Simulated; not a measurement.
# CaCu2P2: the effect of target pressure

The system is CaCu2P2.

```xyz
5
Lattice="-2.0032 2.0032 4.8365 2.0032 -2.0032 4.8365 2.0032 2.0032 -4.8365" Properties=species:S:1:pos:R:3 pbc="T T T"
Cu    2.0032    0.0000    2.4182
Cu    0.0000    2.0032    2.4182
Ca    0.0000    0.0000    0.0000
P     0.0000    0.0000    3.6875
P     0.0000    0.0000    5.9854
```

The cell comes from a database or a generator and needn't be the stable form of this composition.

Alike in all runs:

```yaml
Program: an electronic-structure code
Task: relaxation of cell and atoms
Functional: r2SCAN
Potentials_or_basis: built-in PAW
Cutoff: "500 eV (not typed: the program's choice for these potentials)"
k_mesh: 9 × 9 × 9
Occupations: fermi-dirac, width 0.05 eV
Spin: no spin polarisation
```

Each run relaxes the cell or the atoms first.

```tsv
target pressure	relaxed volume (Å³/atom)
0 GPa	15.54
2 GPa	15.23
5 GPa	?
10 GPa	14.25
20 GPa	13.39
30 GPa	12.74
```

What does the run with target pressure 5 GPa give?

Relaxed volume 14.83 Å³/atom.

Worked out: In Murnaghan's law V^(-B') rises as a straight line in P. The other rows fit best with B' = 4.3, V0 = 15.54 Å³/atom and B0 = 96 GPa, which gives 14.82 Å³/atom at 5 GPa, against the run's 14.83.

Caveats: the plane-wave basis is chosen anew once the cell has moved, so the energies of steps on either side of that aren't comparable; the PAW data sets come from PBE, with cores solved anew for the run's functional, which leaves a small shift of forces and pressure; the volume moved by over 15 % (some runs).

Run times: 6 timed runs behind this (r2SCAN cell relaxation; inputs of 5 atoms) took 33 to 50 s of wall time each (median 44 s), on 2 threads of Intel Xeon 6975P-C (Granite Rapids). Launch command: `dft run input.yaml --threads 2 --pin off --max-ram 5632MiB --backend cpu --events-out ev --progress --plain --runs-dir out`. The hosts were shared with other jobs. The program was a development build.
